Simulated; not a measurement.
# ZnS: one atom moved over a plane

This session takes ZnS and sets out to map the energy of atom 1 (Zn) over a plane.

Computed with an electronic-structure code (DFT r2SCAN, scalar-relativistic, plane waves, PAW, unless a step's input says otherwise).

## Step 1: The system as given

Symmetry: F-43m, No. 216, cubic system. The conventional cell has a = 5.409 Å, b = 5.409 Å, c = 5.409 Å, α = 90.00°, β = 90.00°, γ = 90.00°. Zn (site symmetry -43m) is surrounded by 4 S at 2.34 Å. S (site symmetry -43m) is surrounded by 4 Zn at 2.34 Å.

Coordinates:

```xyz
2
Lattice="0.0000 2.7046 2.7046 2.7046 0.0000 2.7046 2.7046 2.7046 0.0000" Properties=species:S:1:pos:R:3 pbc="T T T"
Zn    0.0000    0.0000    0.0000
S     4.0570    4.0570    4.0570
```

No relaxation comes first: the listed cell is the starting point.

## Step 2: The reference cell

Reference values: F = -4233.4491 eV; pressure -0.86 GPa; largest force 0.000 eV/Å; gap on the mesh 2.65 eV. It was computed beforehand with the settings of the runs below.

## Step 3: Setting up one atom moved over a plane

Atom 1 (Zn) is moved by p along (1.000, 0.000, 0.000) and q along (0.000, 1.000, 0.000) (Å), all else fixed; its images in the other cells move with it. Points alike by symmetry are run once.

## Step 4: At p = -0.600, q = -0.600

Contents of input.yaml:

```yaml
crystal:
  lattice:
    - [0.0, 2.70465, 2.70465]
    - [2.70465, 0.0, 2.70465]
    - [2.70465, 2.70465, 0.0]
  atoms:
    - { symbol: Zn, position: [0.0, 0.0, -0.2218401642] }
    - { symbol: S, position: [0.75, 0.75, 0.75] }
basis:
  ecutwfc: 500
kpoints:
  mp_grid: { grid: [8, 8, 8] }
hamiltonian:
  xc: r2scan
scf:
  occupations: { method: gaussian, width: 0.05 }
output:
  forces: true
  stress: true
  eigenvalues: true
```

Standard output (excerpt; [...] marks lines left out):

```text
Warning: RAYON_NUM_THREADS=1 ignored (pool sized by the plan → 1); use --threads N
[...]
Pseudopotentials: kind: paw
Pseudopotential: Zn, paw, valence charge 12, recommended cutoff 500 eV (meta_gga), Zn.paw
Pseudopotential: S, paw, valence charge 6, recommended cutoff 500 eV (meta_gga), S.paw
Functional definition: r2SCAN
[...]
Crystal: 2 atoms, lattice volume = 39.570 Å³
Basis set: ecut = 500 eV, 965 PW (Γ), exchange–correlation on 120×120×120 points (64 copies of the dense FFT grid, shifted against one another)
Bands: 13, of which v1, the nominal top of the filled ones, is band 9 counted from 1 (8 counted from 0)
Symmetry: 2 space group operations
Space group: Cm (ITA 8), of the structure as read, at distance tolerance 3.4e-5 Å
k-points: 150 of 512 (time reversal used)
[...]
SCF iter   1: F=—  HF=-4230.254811 eV  |F-HF|=—  |Δ(HF+E_count)|=         —  Δρ=1.46e-2  dr2=3.96e-2  dr2_τ=3.58e-2  ethr=1.77e-3  ⟨swp⟩=5.9  Hψ=13695  notcnv=0
[...]
SCF iter   6: F=-4230.258513 eV  HF=-4230.258513 eV  |F-HF|=2.16e-8  |Δ(HF+E_count)|=   3.06e-7  Δρ=1.78e-5  dr2=8.06e-8  dr2_τ=6.65e-9  ethr=5.56e-10  ⟨swp⟩=6.3  Hψ=10660  notcnv=0
[...]
SCF converged after 6 iterations
Free energy (F): -4230.258513 eV
[...]
E sigma→0 (E₀):  -4230.258513 eV
Fermi energy:    6.970093 eV
[...]
--- Forces (eV/Å), atoms counted from 1 ---
  atom   1  Zn     6.97001877     6.97001877    12.13106609
  atom   2  S     -6.96998056    -6.96998056   -12.13104963
[...]
--- Stress (GPa, compression-positive) ---
       15.284917      21.828198      32.000489
       21.828198      15.284917      32.000489
       32.000490      32.000490      59.099750
  P = ⅓ Tr σ = 29.8899 GPa (298.899 kbar)
--- Band table (eV; the first three rows and the last of 150) ---
  k-point 0: bands = ["-8.9557", "-2.5969", "-2.4762", "-2.1047", "-1.5201", "-1.4644", "4.3751", "5.2998", "5.8798", "8.1236", "11.7004", "13.8727", "14.4813"]
[...]
```

Wall time 4.9 s (1 thread of an x86-64 CPU, shared host); peak memory 0.59 GiB.

## Step 5: p = -0.600, q = 0.000

input.yaml, as its differences from that of step 4:

```diff
@@ -6,3 +6,3 @@
   atoms:
-    - { symbol: Zn, position: [0.0, 0.0, -0.2218401642] }
+    - { symbol: Zn, position: [0.1109200821, -0.1109200821, -0.1109200821] }
     - { symbol: S, position: [0.75, 0.75, 0.75] }
```

Standard output (excerpt; [...] marks lines left out):

```text
[...]
SCF converged after 6 iterations
Free energy (F): -4232.538615 eV
[...]
E sigma→0 (E₀):  -4232.538615 eV
Fermi energy:    6.957699 eV
[...]
--- Forces (eV/Å), atoms counted from 1 ---
  atom   1  Zn     2.66764750     0.00000000    -0.00000000
  atom   2  S     -2.66761170    -0.00000000    -0.00000000
[...]
--- Stress (GPa, compression-positive) ---
        1.914702       0.000000      -0.000000
        0.000000      13.627963      15.523520
       -0.000000      15.523520      13.627963
  P = ⅓ Tr σ = 9.7235 GPa (97.235 kbar)
--- Band table (eV; the first three rows and the last of 95) ---
  k-point 0: bands = ["-8.5293", "-1.8320", "-1.4615", "-1.1604", "-1.0823", "-0.9644", "4.1754", "5.4018", "5.6740", "8.3694", "12.3607", "13.0631", "13.4554"]
[...]
```

Run time: 3.2 s. Hardware: 1 thread of an x86-64 CPU, shared host; peak memory 0.55 GiB.

## Step 6: Point p = -0.600, q = -0.300

input.yaml, as its differences from that of step 5:

```diff
@@ -6,3 +6,3 @@
   atoms:
-    - { symbol: Zn, position: [0.1109200821, -0.1109200821, -0.1109200821] }
+    - { symbol: Zn, position: [0.055460041, -0.055460041, -0.1663801231] }
     - { symbol: S, position: [0.75, 0.75, 0.75] }
```

Standard output (excerpt; [...] marks lines left out):

```text
Warning: RAYON_NUM_THREADS=1 ignored (pool sized by the plan → 1); use --threads N
[...]
[... 4 set-up lines as earlier in the session ...]
[...]
Crystal: 2 atoms, lattice volume = 39.570 Å³
Basis set: ecut = 500 eV, 965 PW (Γ), exchange–correlation on 120×120×120 points (64 copies of the dense FFT grid, shifted against one another)
Bands: 13, of which v1, the nominal top of the filled ones, is band 9 counted from 1 (8 counted from 0)
Symmetry: 1 space group operations
Space group: P1 (ITA 1), of the structure as read, at distance tolerance 3.4e-5 Å
k-points: 260 of 512 (time reversal used)
[...]
SCF iter   1: F=—  HF=-4231.938369 eV  |F-HF|=—  |Δ(HF+E_count)|=         —  Δρ=1.52e-2  dr2=4.49e-2  dr2_τ=1.76e-2  ethr=1.77e-3  ⟨swp⟩=5.6  Hψ=23040  notcnv=0
[...]
SCF iter   6: F=-4231.938450 eV  HF=-4231.938450 eV  |F-HF|=3.78e-8  |Δ(HF+E_count)|=   3.79e-7  Δρ=1.61e-5  dr2=6.38e-8  dr2_τ=3.52e-9  ethr=5.56e-10  ⟨swp⟩=6.0  Hψ=17025  notcnv=0
[...]
SCF converged after 6 iterations
Free energy (F): -4231.938450 eV
[...]
E sigma→0 (E₀):  -4231.938450 eV
Fermi energy:    6.968974 eV
[...]
--- Forces (eV/Å), atoms counted from 1 ---
  atom   1  Zn     3.74462859     3.94679859     5.18251001
  atom   2  S     -3.74460079    -3.94682119    -5.18254016
[...]
--- Stress (GPa, compression-positive) ---
        5.365631      12.245140      13.340239
       12.245133      14.929500      20.989499
       13.340232      20.989502      25.306172
  P = ⅓ Tr σ = 15.2004 GPa (152.004 kbar)
--- Band table (eV; the first three rows and the last of 260) ---
  k-point 0: bands = ["-8.6446", "-2.0691", "-1.7719", "-1.4378", "-1.1684", "-1.1033", "4.2958", "5.3768", "5.7443", "8.2765", "12.0277", "13.3923", "13.7443"]
[...]
```

It took 8.2 s on 1 thread of an x86-64 CPU, shared host; peak memory 0.66 GiB.

## Step 7: At p = -0.300, q = 0.000

input.yaml, as its differences from that of step 6:

```diff
@@ -6,3 +6,3 @@
   atoms:
-    - { symbol: Zn, position: [0.055460041, -0.055460041, -0.1663801231] }
+    - { symbol: Zn, position: [0.055460041, -0.055460041, -0.055460041] }
     - { symbol: S, position: [0.75, 0.75, 0.75] }
```

Standard output (excerpt; [...] marks lines left out):

```text
[...]
SCF converged after 6 iterations
Free energy (F): -4233.200683 eV
[...]
E sigma→0 (E₀):  -4233.200683 eV
Fermi energy:    6.881784 eV
[...]
--- Forces (eV/Å), atoms counted from 1 ---
  atom   1  Zn     1.60964919     0.00000000    -0.00000000
  atom   2  S     -1.60965425    -0.00000000     0.00000000
[...]
--- Stress (GPa, compression-positive) ---
        0.101946      -0.000000      -0.000000
        0.000000       3.065268       6.825674
       -0.000000       6.825674       3.065268
  P = ⅓ Tr σ = 2.0775 GPa (20.775 kbar)
--- Band table (eV; the first three rows and the last of 95) ---
  k-point 0: bands = ["-8.2735", "-1.3770", "-1.1617", "-0.9559", "-0.6491", "-0.6234", "5.0151", "5.5660", "5.5836", "8.1800", "12.3025", "12.4647", "12.7189"]
[...]
```

Run time: 3.2 s. Hardware: 1 thread of an x86-64 CPU, shared host; peak memory 0.55 GiB.

## Step 8: Point p = -0.300, q = -0.300

input.yaml, as its differences from that of step 7:

```diff
@@ -6,3 +6,3 @@
   atoms:
-    - { symbol: Zn, position: [0.055460041, -0.055460041, -0.055460041] }
+    - { symbol: Zn, position: [0.0, 0.0, -0.1109200821] }
     - { symbol: S, position: [0.75, 0.75, 0.75] }
```

Standard output (excerpt; [...] marks lines left out):

```text
Warning: RAYON_NUM_THREADS=1 ignored (pool sized by the plan → 1); use --threads N
[...]
[... 4 set-up lines as earlier in the session ...]
[...]
Crystal: 2 atoms, lattice volume = 39.570 Å³
Basis set: ecut = 500 eV, 965 PW (Γ), exchange–correlation on 120×120×120 points (64 copies of the dense FFT grid, shifted against one another)
Bands: 13, of which v1, the nominal top of the filled ones, is band 9 counted from 1 (8 counted from 0)
[... 2 set-up lines as earlier in the session ...]
k-points: 150 of 512 (time reversal used)
[...]
SCF iter   1: F=—  HF=-4232.861303 eV  |F-HF|=—  |Δ(HF+E_count)|=         —  Δρ=1.54e-2  dr2=4.63e-2  dr2_τ=1.02e-2  ethr=1.77e-3  ⟨swp⟩=5.7  Hψ=12771  notcnv=0
[...]
SCF iter   6: F=-4232.860158 eV  HF=-4232.860158 eV  |F-HF|=2.45e-8  |Δ(HF+E_count)|=   3.29e-7  Δρ=1.29e-5  dr2=4.61e-8  dr2_τ=2.99e-9  ethr=5.56e-10  ⟨swp⟩=6.1  Hψ=10484  notcnv=0
[...]
SCF converged after 6 iterations
Free energy (F): -4232.860158 eV
[...]
E sigma→0 (E₀):  -4232.860158 eV
Fermi energy:    6.906577 eV
[...]
--- Forces (eV/Å), atoms counted from 1 ---
  atom   1  Zn     2.21720650     2.21720650     2.29796053
  atom   2  S     -2.21723402    -2.21723402    -2.29799356
[...]
--- Stress (GPa, compression-positive) ---
        4.053458       7.151738       9.055181
        7.151738       4.053458       9.055181
        9.055181       9.055181       8.973938
  P = ⅓ Tr σ = 5.6936 GPa (56.936 kbar)
--- Band table (eV; the first three rows and the last of 150) ---
  k-point 0: bands = ["-8.3707", "-1.6074", "-1.3655", "-1.0563", "-0.8018", "-0.7642", "4.8743", "5.5369", "5.6284", "8.1848", "12.0977", "12.7458", "13.0532"]
[...]
```

It took 4.9 s on 1 thread of an x86-64 CPU, shared host; peak memory 0.59 GiB.

## Step 9: The scan collected

Energy above the undisturbed cell in eV/cell; points alike by symmetry are filled in, and a dash was not computed:

| p \ q | -0.600 | -0.300 | 0.000 | 0.300 | 0.600 |
| --- | --- | --- | --- | --- | --- |
| -0.600 | 3.191 | 1.511 | 0.910 | 1.511 | 3.191 |
| -0.300 | 1.511 | 0.589 | 0.248 | 0.589 | 1.511 |
| 0.000 | 0.910 | 0.248 | 0.000 | 0.248 | 0.910 |
| 0.300 | 1.511 | 0.589 | 0.248 | 0.589 | 1.511 |
| 0.600 | 3.191 | 1.511 | 0.910 | 1.511 | 3.191 |

Pressure in GPa:

```
 p \ q  -0.600  -0.300  0.000  0.300  0.600
-0.600    29.9    15.2    9.7   15.2   29.9
-0.300    15.2     5.7    2.1    5.7   15.2
 0.000     9.7     2.1   -0.9    2.1    9.7
 0.300    15.2     5.7    2.1    5.7   15.2
 0.600    29.9    15.2    9.7   15.2   29.9
```

Gap on the mesh in eV:

```csv
p \ q,-0.600,-0.300,0.000,0.300,0.600
-0.600,2.18,2.45,2.57,2.45,2.18
-0.300,2.45,2.56,2.60,2.56,2.45
0.000,2.57,2.60,2.65,2.60,2.57
0.300,2.45,2.56,2.60,2.56,2.45
0.600,2.18,2.45,2.57,2.45,2.18
```

## Step 10: Outcome

```
                         quantity                                       value
                    highest point  3.191 eV/cell at (p, q) = (-0.600, -0.600)
lowest point away from the origin            0.248 eV/cell at (-0.300, 0.000)
```

**Reading.** The undisturbed cell is the lowest computed point. Read as harmonic, the points at ±0.300 Å give force constants of 5.52 eV/Å² along p and 5.52 eV/Å² along q, so the site is nearly isotropic in this plane. The gap on the mesh runs from 2.18 to 2.65 eV over the map. Where a structure here is layered, its layers are held mostly by dispersion, which this level lacks, so their spacing and the stiffness across them are unreliable there. Where forces pass 15 eV/Å atoms stand far too close, the PAW spheres overlap strongly and those numbers are rough.

These are semilocal Kohn-Sham gaps, which aren't the measured quantity. Such gaps usually fall short of the measured ones.
